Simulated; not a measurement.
# BGeH (singlet): BHLYP, wB97M-V over a scan of the distance B2–H3, cc-pVDZ, part 2 of 2

Gaussian basis; cc-pVDZ, all electrons in the functionals.

## (14) wB97M-V, 1.075 Å

in.yaml

```yaml
crystal:
  periodic: [false, false, false]
  atoms:
    - {symbol: Ge, position_ang: [0.000000, 0.000000, 1.666873]}
    - {symbol: B, position_ang: [0.000000, 0.000000, -0.295937]}
    - {symbol: H, position_ang: [0.000000, 0.000000, -1.370937]}
basis:
  gaussian: {orbitals: cc-pVDZ}
magnetization: {spin_polarized: true, initial_magnetization: 0}
hamiltonian: {xc: {name: wB97M-V}}
output: {orbitals: {seedname: orbitals}}
```

Started as:

```sh
> dft run in.yaml --threads 1 --pin off --events-out ev --progress --plain --max-ram 2393MiB
```

Standard output (excerpt; [...] marks lines left out):

```text
Functional definition: wB97M-V
  name "wB97M-V"
  cite "Mardirossian & Head-Gordon, J. Chem. Phys. 144, 214110 (2016) doi:10.1063/1.4952647"
  cite "Becke, J. Chem. Phys. 107, 8554 (1997) doi:10.1063/1.475007"
  cite "Vydrov & Van Voorhis, J. Chem. Phys. 133, 244103 (2010) doi:10.1063/1.3521275"
  # Of w^i u^j: cxij and so on, Table III.
[...]
  gx(w, u) = 1 - cx + cx01*u + cx10*w
  gss(w, u) = css00 + css04*u^4 + css10*w + css20*w^2 + css43*w^4*u^3
  gos(w, u) = cos00 + cos10*w + (cos20 + cos21*u)*w^2 + (cos60 + cos61*u)*w^6
[...]
      + integral(e_c_pw_mod_opposite_spin*gos(b97_w_opposite, b97_u_opposite)) + vv10(b, c)
506 factors; integrals over basis functions are off by at most 9.9e-4 eV
148 factors; integrals over basis functions are off by at most 8.0e-6 eV
[...]
mean field -57202.83885804 eV, -2102.1655545564 hartree, gradient 2.6e-5 eV, S^2 1.002310; 5 other end points of the search recorded, 0 dependent functions left out
reference -57202.83888763 eV, -2102.1655556436 hartree; 19, 19 occupied and 27, 27 virtual orbitals, 506 factors
Total energy: -57202.83888763 eV, -2102.1655556436 hartree
```

It took 8 s on 1 thread of Intel Xeon 6975P-C, shared host.

From the report: ⟨S²⟩ of the determinant 1.002 (pure singlet: 0.00). The determinant is far from a pure spin state, so its energy mixes those of several spin states (harmless only where they are near-degenerate, as at dissociation).

## (15) wB97M-V, 1.188 Å

in.yaml

```yaml
crystal:
  periodic: [false, false, false]
  atoms:
    - {symbol: Ge, position_ang: [0.000000, 0.000000, 1.704490]}
    - {symbol: B, position_ang: [0.000000, 0.000000, -0.258320]}
    - {symbol: H, position_ang: [0.000000, 0.000000, -1.446169]}
basis:
  gaussian: {orbitals: cc-pVDZ}
magnetization: {spin_polarized: true, initial_magnetization: 0}
hamiltonian: {xc: {name: wB97M-V}}
output: {forces: true, orbitals: {seedname: orbitals}}
```

The command is unchanged.

Standard output (excerpt; [...] marks lines left out):

```text
Functional definition: wB97M-V
  name "wB97M-V"
  cite "Mardirossian & Head-Gordon, J. Chem. Phys. 144, 214110 (2016) doi:10.1063/1.4952647"
  cite "Becke, J. Chem. Phys. 107, 8554 (1997) doi:10.1063/1.475007"
  cite "Vydrov & Van Voorhis, J. Chem. Phys. 133, 244103 (2010) doi:10.1063/1.3521275"
  # Of w^i u^j: cxij and so on, Table III.
[...]
  gx(w, u) = 1 - cx + cx01*u + cx10*w
  gss(w, u) = css00 + css04*u^4 + css10*w + css20*w^2 + css43*w^4*u^3
  gos(w, u) = cos00 + cos10*w + (cos20 + cos21*u)*w^2 + (cos60 + cos61*u)*w^6
[...]
      + integral(e_c_pw_mod_opposite_spin*gos(b97_w_opposite, b97_u_opposite)) + vv10(b, c)
506 factors; integrals over basis functions are off by at most 9.9e-4 eV
148 factors; integrals over basis functions are off by at most 8.0e-6 eV
[...]
mean field -57203.05606952 eV, -2102.1735369309 hartree, gradient 1.5e-5 eV, S^2 1.002313; 6 other end points of the search recorded, 0 dependent functions left out
[...]
reference -57203.05609917 eV, -2102.1735380205 hartree; 19, 19 occupied and 27, 27 virtual orbitals, 506 factors
Total energy: -57203.05609917 eV, -2102.1735380205 hartree
Atom 0 at     0.000000     0.000000     1.704490 Å, force     0.000000    -0.000000    -0.408640 eV/Å
Atom 1 at     0.000000     0.000000    -0.258320 Å, force    -0.000000    -0.000000     0.564374 eV/Å
Atom 2 at     0.000000     0.000000    -1.446169 Å, force    -0.000000    -0.000000    -0.155734 eV/Å
Dipole moment:    -0.000000    -0.000000    -0.141142 e Å
```

It took 8 s on 1 thread of Intel Xeon 6975P-C, shared host.

From the report: ⟨S²⟩ of the determinant 1.002 (pure singlet: 0.00). The determinant is far from a pure spin state, so its energy mixes those of several spin states (harmless only where they are near-degenerate, as at dissociation).

## (16) wB97M-V, 1.321 Å

in.yaml

```yaml
crystal:
  periodic: [false, false, false]
  atoms:
    - {symbol: Ge, position_ang: [0.000000, 0.000000, 1.748873]}
    - {symbol: B, position_ang: [0.000000, 0.000000, -0.213937]}
    - {symbol: H, position_ang: [0.000000, 0.000000, -1.534937]}
basis:
  gaussian: {orbitals: cc-pVDZ}
magnetization: {spin_polarized: true, initial_magnetization: 0}
hamiltonian: {xc: {name: wB97M-V}}
output: {forces: true, orbitals: {seedname: orbitals}}
```

Same command.

Standard output (excerpt; [...] marks lines left out):

```text
Functional definition: wB97M-V
  name "wB97M-V"
  cite "Mardirossian & Head-Gordon, J. Chem. Phys. 144, 214110 (2016) doi:10.1063/1.4952647"
  cite "Becke, J. Chem. Phys. 107, 8554 (1997) doi:10.1063/1.475007"
  cite "Vydrov & Van Voorhis, J. Chem. Phys. 133, 244103 (2010) doi:10.1063/1.3521275"
  # Of w^i u^j: cxij and so on, Table III.
[...]
  gx(w, u) = 1 - cx + cx01*u + cx10*w
  gss(w, u) = css00 + css04*u^4 + css10*w + css20*w^2 + css43*w^4*u^3
  gos(w, u) = cos00 + cos10*w + (cos20 + cos21*u)*w^2 + (cos60 + cos61*u)*w^6
[...]
      + integral(e_c_pw_mod_opposite_spin*gos(b97_w_opposite, b97_u_opposite)) + vv10(b, c)
506 factors; integrals over basis functions are off by at most 9.9e-4 eV
148 factors; integrals over basis functions are off by at most 8.0e-6 eV
[...]
mean field -57202.89199728 eV, -2102.1675073873 hartree, gradient 1.8e-5 eV, S^2 1.002318; 5 other end points of the search recorded, 0 dependent functions left out
[...]
reference -57202.89202703 eV, -2102.1675084804 hartree; 19, 19 occupied and 27, 27 virtual orbitals, 506 factors
Total energy: -57202.89202703 eV, -2102.1675084804 hartree
Atom 0 at     0.000000     0.000000     1.748873 Å, force     0.000000     0.000000    -0.338281 eV/Å
Atom 1 at     0.000000     0.000000    -0.213937 Å, force    -0.000000    -0.000000    -1.997037 eV/Å
Atom 2 at     0.000000     0.000000    -1.534937 Å, force     0.000000    -0.000000     2.335317 eV/Å
Dipole moment:    -0.000000     0.000000    -0.103047 e Å
```

Run time: 8 s. Hardware: 1 thread of Intel Xeon 6975P-C, shared host.

From the report: ⟨S²⟩ of the determinant 1.002 (pure singlet: 0.00). The determinant is far from a pure spin state, so its energy mixes those of several spin states (harmless only where they are near-degenerate, as at dissociation).

From 1.188 Å: +15.8 kJ/mol.

## (17) wB97M-V, 1.431 Å

in.yaml

```yaml
crystal:
  periodic: [false, false, false]
  atoms:
    - {symbol: Ge, position_ang: [0.000000, 0.000000, 1.785540]}
    - {symbol: B, position_ang: [0.000000, 0.000000, -0.177270]}
    - {symbol: H, position_ang: [0.000000, 0.000000, -1.608270]}
basis:
  gaussian: {orbitals: cc-pVDZ}
magnetization: {spin_polarized: true, initial_magnetization: 0}
hamiltonian: {xc: {name: wB97M-V}}
output: {orbitals: {seedname: orbitals}}
```

The command is unchanged.

Standard output (excerpt; [...] marks lines left out):

```text
Functional definition: wB97M-V
  name "wB97M-V"
  cite "Mardirossian & Head-Gordon, J. Chem. Phys. 144, 214110 (2016) doi:10.1063/1.4952647"
  cite "Becke, J. Chem. Phys. 107, 8554 (1997) doi:10.1063/1.475007"
  cite "Vydrov & Van Voorhis, J. Chem. Phys. 133, 244103 (2010) doi:10.1063/1.3521275"
  # Of w^i u^j: cxij and so on, Table III.
[...]
  gx(w, u) = 1 - cx + cx01*u + cx10*w
  gss(w, u) = css00 + css04*u^4 + css10*w + css20*w^2 + css43*w^4*u^3
  gos(w, u) = cos00 + cos10*w + (cos20 + cos21*u)*w^2 + (cos60 + cos61*u)*w^6
[...]
      + integral(e_c_pw_mod_opposite_spin*gos(b97_w_opposite, b97_u_opposite)) + vv10(b, c)
506 factors; integrals over basis functions are off by at most 1.1e-3 eV
148 factors; integrals over basis functions are off by at most 9.8e-6 eV
[...]
mean field -57202.57112752 eV, -2102.1557156409 hartree, gradient 2.2e-5 eV, S^2 1.002325; 5 other end points of the search recorded, 0 dependent functions left out
reference -57202.57115742 eV, -2102.1557167397 hartree; 19, 19 occupied and 27, 27 virtual orbitals, 506 factors
Total energy: -57202.57115742 eV, -2102.1557167397 hartree
```

Run time: 8 s. Hardware: 1 thread of Intel Xeon 6975P-C, shared host.

From the report: ⟨S²⟩ of the determinant 1.002 (pure singlet: 0.00). The determinant is far from a pure spin state, so its energy mixes those of several spin states (harmless only where they are near-degenerate, as at dissociation).

From 1.188 Å: +46.8 kJ/mol.

## (18) wB97M-V, 1.628 Å

in.yaml

```yaml
crystal:
  periodic: [false, false, false]
  atoms:
    - {symbol: Ge, position_ang: [0.000000, 0.000000, 1.851207]}
    - {symbol: B, position_ang: [0.000000, 0.000000, -0.111603]}
    - {symbol: H, position_ang: [0.000000, 0.000000, -1.739603]}
basis:
  gaussian: {orbitals: cc-pVDZ}
magnetization: {spin_polarized: true, initial_magnetization: 0}
hamiltonian: {xc: {name: wB97M-V}}
output: {forces: true, orbitals: {seedname: orbitals}}
```

Same command.

Standard output (excerpt; [...] marks lines left out):

```text
Functional definition: wB97M-V
  name "wB97M-V"
  cite "Mardirossian & Head-Gordon, J. Chem. Phys. 144, 214110 (2016) doi:10.1063/1.4952647"
  cite "Becke, J. Chem. Phys. 107, 8554 (1997) doi:10.1063/1.475007"
  cite "Vydrov & Van Voorhis, J. Chem. Phys. 133, 244103 (2010) doi:10.1063/1.3521275"
  # Of w^i u^j: cxij and so on, Table III.
[...]
  gx(w, u) = 1 - cx + cx01*u + cx10*w
  gss(w, u) = css00 + css04*u^4 + css10*w + css20*w^2 + css43*w^4*u^3
  gos(w, u) = cos00 + cos10*w + (cos20 + cos21*u)*w^2 + (cos60 + cos61*u)*w^6
[...]
      + integral(e_c_pw_mod_opposite_spin*gos(b97_w_opposite, b97_u_opposite)) + vv10(b, c)
506 factors; integrals over basis functions are off by at most 1.0e-3 eV
148 factors; integrals over basis functions are off by at most 1.3e-5 eV
[...]
mean field -57201.81890666 eV, -2102.1280720341 hartree, gradient 1.9e-5 eV, S^2 1.002340; 5 other end points of the search recorded, 0 dependent functions left out
[...]
reference -57201.81893693 eV, -2102.1280731468 hartree; 19, 19 occupied and 27, 27 virtual orbitals, 506 factors
Total energy: -57201.81893693 eV, -2102.1280731468 hartree
Atom 0 at     0.000000     0.000000     1.851207 Å, force    -0.000000     0.000000    -0.191586 eV/Å
Atom 1 at     0.000000     0.000000    -0.111603 Å, force     0.000000     0.000000    -3.875062 eV/Å
Atom 2 at     0.000000     0.000000    -1.739603 Å, force    -0.000000    -0.000000     4.066648 eV/Å
Dipole moment:    -0.000000    -0.000000     0.008426 e Å
```

Run time: 8.5 s. Hardware: 1 thread of Intel Xeon 6975P-C, shared host.

From the report: ⟨S²⟩ of the determinant 1.002 (pure singlet: 0.00). The determinant is far from a pure spin state, so its energy mixes those of several spin states (harmless only where they are near-degenerate, as at dissociation).

From 1.188 Å: +119.4 kJ/mol.

## (19) wB97M-V, 1.900 Å

in.yaml

```yaml
crystal:
  periodic: [false, false, false]
  atoms:
    - {symbol: Ge, position_ang: [0.000000, 0.000000, 1.941873]}
    - {symbol: B, position_ang: [0.000000, 0.000000, -0.020937]}
    - {symbol: H, position_ang: [0.000000, 0.000000, -1.920937]}
basis:
  gaussian: {orbitals: cc-pVDZ}
magnetization: {spin_polarized: true, initial_magnetization: 0}
hamiltonian: {xc: {name: wB97M-V}}
output: {orbitals: {seedname: orbitals}}
```

The command is unchanged.

Standard output (excerpt; [...] marks lines left out):

```text
Functional definition: wB97M-V
  name "wB97M-V"
  cite "Mardirossian & Head-Gordon, J. Chem. Phys. 144, 214110 (2016) doi:10.1063/1.4952647"
  cite "Becke, J. Chem. Phys. 107, 8554 (1997) doi:10.1063/1.475007"
  cite "Vydrov & Van Voorhis, J. Chem. Phys. 133, 244103 (2010) doi:10.1063/1.3521275"
  # Of w^i u^j: cxij and so on, Table III.
[...]
  gx(w, u) = 1 - cx + cx01*u + cx10*w
  gss(w, u) = css00 + css04*u^4 + css10*w + css20*w^2 + css43*w^4*u^3
  gos(w, u) = cos00 + cos10*w + (cos20 + cos21*u)*w^2 + (cos60 + cos61*u)*w^6
[...]
      + integral(e_c_pw_mod_opposite_spin*gos(b97_w_opposite, b97_u_opposite)) + vv10(b, c)
506 factors; integrals over basis functions are off by at most 1.8e-3 eV
148 factors; integrals over basis functions are off by at most 1.4e-5 eV
[...]
mean field -57200.71873745 eV, -2102.0876415616 hartree, gradient 1.8e-5 eV, S^2 1.002366; 5 other end points of the search recorded, 0 dependent functions left out
reference -57200.71876836 eV, -2102.0876426973 hartree; 19, 19 occupied and 27, 27 virtual orbitals, 506 factors
Total energy: -57200.71876836 eV, -2102.0876426973 hartree
```

Run time: 8 s. Hardware: 1 thread of Intel Xeon 6975P-C, shared host.

From the report: ⟨S²⟩ of the determinant 1.002 (pure singlet: 0.00). The determinant is far from a pure spin state, so its energy mixes those of several spin states (harmless only where they are near-degenerate, as at dissociation).

From 1.188 Å: +225.5 kJ/mol.

## (20) wB97M-V, 2.151 Å

in.yaml

```yaml
crystal:
  periodic: [false, false, false]
  atoms:
    - {symbol: Ge, position_ang: [0.000000, 0.000000, -2.025540]}
    - {symbol: B, position_ang: [0.000000, 0.000000, -0.062730]}
    - {symbol: H, position_ang: [0.000000, 0.000000, 2.088270]}
basis:
  gaussian: {orbitals: cc-pVDZ}
magnetization: {spin_polarized: true, initial_magnetization: 0}
hamiltonian: {xc: {name: wB97M-V}}
output: {orbitals: {seedname: orbitals}}
```

Launched as before.

Standard output (excerpt; [...] marks lines left out):

```text
Functional definition: wB97M-V
  name "wB97M-V"
  cite "Mardirossian & Head-Gordon, J. Chem. Phys. 144, 214110 (2016) doi:10.1063/1.4952647"
  cite "Becke, J. Chem. Phys. 107, 8554 (1997) doi:10.1063/1.475007"
  cite "Vydrov & Van Voorhis, J. Chem. Phys. 133, 244103 (2010) doi:10.1063/1.3521275"
  # Of w^i u^j: cxij and so on, Table III.
[...]
  gx(w, u) = 1 - cx + cx01*u + cx10*w
  gss(w, u) = css00 + css04*u^4 + css10*w + css20*w^2 + css43*w^4*u^3
  gos(w, u) = cos00 + cos10*w + (cos20 + cos21*u)*w^2 + (cos60 + cos61*u)*w^6
[...]
      + integral(e_c_pw_mod_opposite_spin*gos(b97_w_opposite, b97_u_opposite)) + vv10(b, c)
506 factors; integrals over basis functions are off by at most 1.8e-3 eV
148 factors; integrals over basis functions are off by at most 1.6e-5 eV
[...]
mean field -57199.79779393 eV, -2102.0537975115 hartree, gradient 7.2e-6 eV, S^2 1.002389; 6 other end points of the search recorded, 0 dependent functions left out
reference -57199.79782542 eV, -2102.0537986686 hartree; 19, 19 occupied and 27, 27 virtual orbitals, 506 factors
Total energy: -57199.79782542 eV, -2102.0537986686 hartree
```

Wall time 9.5 s (1 thread of Intel Xeon 6975P-C, shared host).

From the report: ⟨S²⟩ of the determinant 1.002 (pure singlet: 0.00). The determinant is far from a pure spin state, so its energy mixes those of several spin states (harmless only where they are near-degenerate, as at dissociation).

From 1.188 Å: +314.4 kJ/mol.

## (21) wB97M-V, 2.568 Å

in.yaml

```yaml
crystal:
  periodic: [false, false, false]
  atoms:
    - {symbol: Ge, position_ang: [0.000000, 0.000000, -2.164540]}
    - {symbol: B, position_ang: [0.000000, 0.000000, -0.201730]}
    - {symbol: H, position_ang: [0.000000, 0.000000, 2.366270]}
basis:
  gaussian: {orbitals: cc-pVDZ}
magnetization: {spin_polarized: true, initial_magnetization: 0}
hamiltonian: {xc: {name: wB97M-V}}
output: {orbitals: {seedname: orbitals}}
```

Launched as before.

Standard output (excerpt; [...] marks lines left out):

```text
Functional definition: wB97M-V
  name "wB97M-V"
  cite "Mardirossian & Head-Gordon, J. Chem. Phys. 144, 214110 (2016) doi:10.1063/1.4952647"
  cite "Becke, J. Chem. Phys. 107, 8554 (1997) doi:10.1063/1.475007"
  cite "Vydrov & Van Voorhis, J. Chem. Phys. 133, 244103 (2010) doi:10.1063/1.3521275"
  # Of w^i u^j: cxij and so on, Table III.
[...]
  gx(w, u) = 1 - cx + cx01*u + cx10*w
  gss(w, u) = css00 + css04*u^4 + css10*w + css20*w^2 + css43*w^4*u^3
  gos(w, u) = cos00 + cos10*w + (cos20 + cos21*u)*w^2 + (cos60 + cos61*u)*w^6
[...]
      + integral(e_c_pw_mod_opposite_spin*gos(b97_w_opposite, b97_u_opposite)) + vv10(b, c)
504 factors; integrals over basis functions are off by at most 1.0e-3 eV
148 factors; integrals over basis functions are off by at most 1.8e-5 eV
[...]
mean field -57198.88567968 eV, -2102.0202779310 hartree, gradient 9.2e-6 eV, S^2 1.655984; 12 other end points of the search recorded, 0 dependent functions left out
reference -57198.88571161 eV, -2102.0202791046 hartree; 19, 19 occupied and 27, 27 virtual orbitals, 504 factors
Total energy: -57198.88571161 eV, -2102.0202791046 hartree
```

Wall time 17 s (1 thread of Intel Xeon 6975P-C, shared host).

From the report: ⟨S²⟩ of the determinant 1.656 (pure singlet: 0.00). The determinant is far from a pure spin state, so its energy mixes those of several spin states (harmless only where they are near-degenerate, as at dissociation).

From 1.188 Å: +402.4 kJ/mol.

## (22) wB97M-V, 3.202 Å

in.yaml

```yaml
crystal:
  periodic: [false, false, false]
  atoms:
    - {symbol: Ge, position_ang: [0.000000, 0.000000, -2.375873]}
    - {symbol: B, position_ang: [0.000000, 0.000000, -0.413063]}
    - {symbol: H, position_ang: [0.000000, 0.000000, 2.788937]}
basis:
  gaussian: {orbitals: cc-pVDZ}
magnetization: {spin_polarized: true, initial_magnetization: 0}
hamiltonian: {xc: {name: wB97M-V}}
output: {orbitals: {seedname: orbitals}}
```

Same command.

Standard output (excerpt; [...] marks lines left out):

```text
Functional definition: wB97M-V
  name "wB97M-V"
  cite "Mardirossian & Head-Gordon, J. Chem. Phys. 144, 214110 (2016) doi:10.1063/1.4952647"
  cite "Becke, J. Chem. Phys. 107, 8554 (1997) doi:10.1063/1.475007"
  cite "Vydrov & Van Voorhis, J. Chem. Phys. 133, 244103 (2010) doi:10.1063/1.3521275"
  # Of w^i u^j: cxij and so on, Table III.
[...]
  gx(w, u) = 1 - cx + cx01*u + cx10*w
  gss(w, u) = css00 + css04*u^4 + css10*w + css20*w^2 + css43*w^4*u^3
  gos(w, u) = cos00 + cos10*w + (cos20 + cos21*u)*w^2 + (cos60 + cos61*u)*w^6
[...]
      + integral(e_c_pw_mod_opposite_spin*gos(b97_w_opposite, b97_u_opposite)) + vv10(b, c)
504 factors; integrals over basis functions are off by at most 1.0e-3 eV
148 factors; integrals over basis functions are off by at most 3.9e-5 eV
[...]
mean field -57198.56988093 eV, -2102.0086725409 hartree, gradient 1.1e-5 eV, S^2 1.952512; 10 other end points of the search recorded, 0 dependent functions left out
reference -57198.56991394 eV, -2102.0086737542 hartree; 19, 19 occupied and 27, 27 virtual orbitals, 504 factors
Total energy: -57198.56991394 eV, -2102.0086737542 hartree
```

Wall time 19 s (1 thread of Intel Xeon 6975P-C, shared host).

From the report: ⟨S²⟩ of the determinant 1.953 (pure singlet: 0.00). The determinant is far from a pure spin state, so its energy mixes those of several spin states (harmless only where they are near-degenerate, as at dissociation).

From 1.188 Å: +432.9 kJ/mol.

## (23) wB97M-V, 3.985 Å

in.yaml

```yaml
crystal:
  periodic: [false, false, false]
  atoms:
    - {symbol: Ge, position_ang: [0.000000, 0.000000, -2.636873]}
    - {symbol: B, position_ang: [0.000000, 0.000000, -0.674063]}
    - {symbol: H, position_ang: [0.000000, 0.000000, 3.310937]}
basis:
  gaussian: {orbitals: cc-pVDZ}
magnetization: {spin_polarized: true, initial_magnetization: 0}
hamiltonian: {xc: {name: wB97M-V}}
output: {orbitals: {seedname: orbitals}}
```

Launched as before.

Standard output (excerpt; [...] marks lines left out):

```text
Functional definition: wB97M-V
  name "wB97M-V"
  cite "Mardirossian & Head-Gordon, J. Chem. Phys. 144, 214110 (2016) doi:10.1063/1.4952647"
  cite "Becke, J. Chem. Phys. 107, 8554 (1997) doi:10.1063/1.475007"
  cite "Vydrov & Van Voorhis, J. Chem. Phys. 133, 244103 (2010) doi:10.1063/1.3521275"
  # Of w^i u^j: cxij and so on, Table III.
[...]
  gx(w, u) = 1 - cx + cx01*u + cx10*w
  gss(w, u) = css00 + css04*u^4 + css10*w + css20*w^2 + css43*w^4*u^3
  gos(w, u) = cos00 + cos10*w + (cos20 + cos21*u)*w^2 + (cos60 + cos61*u)*w^6
[...]
      + integral(e_c_pw_mod_opposite_spin*gos(b97_w_opposite, b97_u_opposite)) + vv10(b, c)
504 factors; integrals over basis functions are off by at most 1.0e-3 eV
148 factors; integrals over basis functions are off by at most 8.2e-5 eV
[...]
mean field -57198.54579637 eV, -2102.0077874497 hartree, gradient 1.1e-6 eV, S^2 2.011114; 13 other end points of the search recorded, 0 dependent functions left out
reference -57198.54583174 eV, -2102.0077887494 hartree; 19, 19 occupied and 27, 27 virtual orbitals, 504 factors
Total energy: -57198.54583174 eV, -2102.0077887494 hartree
```

It took 21 s on 1 thread of Intel Xeon 6975P-C, shared host.

From the report: ⟨S²⟩ of the determinant 2.011 (pure singlet: 0.00). The determinant is far from a pure spin state, so its energy mixes those of several spin states (harmless only where they are near-degenerate, as at dissociation).

From 1.188 Å: +435.2 kJ/mol.

## (24) Against the wave-function levels

No level is safe as a reference over these points; UCCSD(T) serves as a yardstick only. It comes from earlier runs at the same points. Energies in kJ/mol, counted from 1.188 Å; blanks weren't run or aren't comparable.

```tsv
level	0.957 Å	1.075 Å	1.188 Å	1.321 Å	1.431 Å	1.628 Å	1.900 Å	2.151 Å	2.568 Å	3.202 Å	3.985 Å
UCCSD(T)	111.8	24.1	0.0	13.1	42.3	111.0	207.5	287.0	368.1	398.6	401.5
BHLYP	102.5	19.9	0.0	17.7	50.5	126.6	237.2	324.2	392.8	420.7	426.3
wB97M-V	104.0	21.0	0.0	15.8	46.8	119.4	225.5	314.4	402.4	432.9	435.2
```

Largest miss and mean time a point (UCCSD(T) took 11 s a point; shared hosts):

```tsv
level	largest miss (kJ/mol)	where	time a point
BHLYP	+37.2	2.151 Å	2.9 s
wB97M-V	+34.3	3.202 Å	11 s
```

## (25) Outcome

The summary covers parts 1 to 2.

| quantity | value |
| --- | --- |
| span of the UCCSD(T) curve | 401.5 kJ/mol |
| largest miss, BHLYP | +37.2 kJ/mol (2.151 Å) |
| largest miss, wB97M-V | +34.3 kJ/mol (3.202 Å) |

Of the functionals, wB97M-V keep the smallest largest miss at the points compared (at most 34.3 kJ/mol) and BHLYP strays most (37.2 kJ/mol, at 2.151 Å). Functionals and the yardstick converge differently with the basis, so part of each miss in cc-pVDZ is the basis. The yardstick itself may be off where one determinant is a poor start.
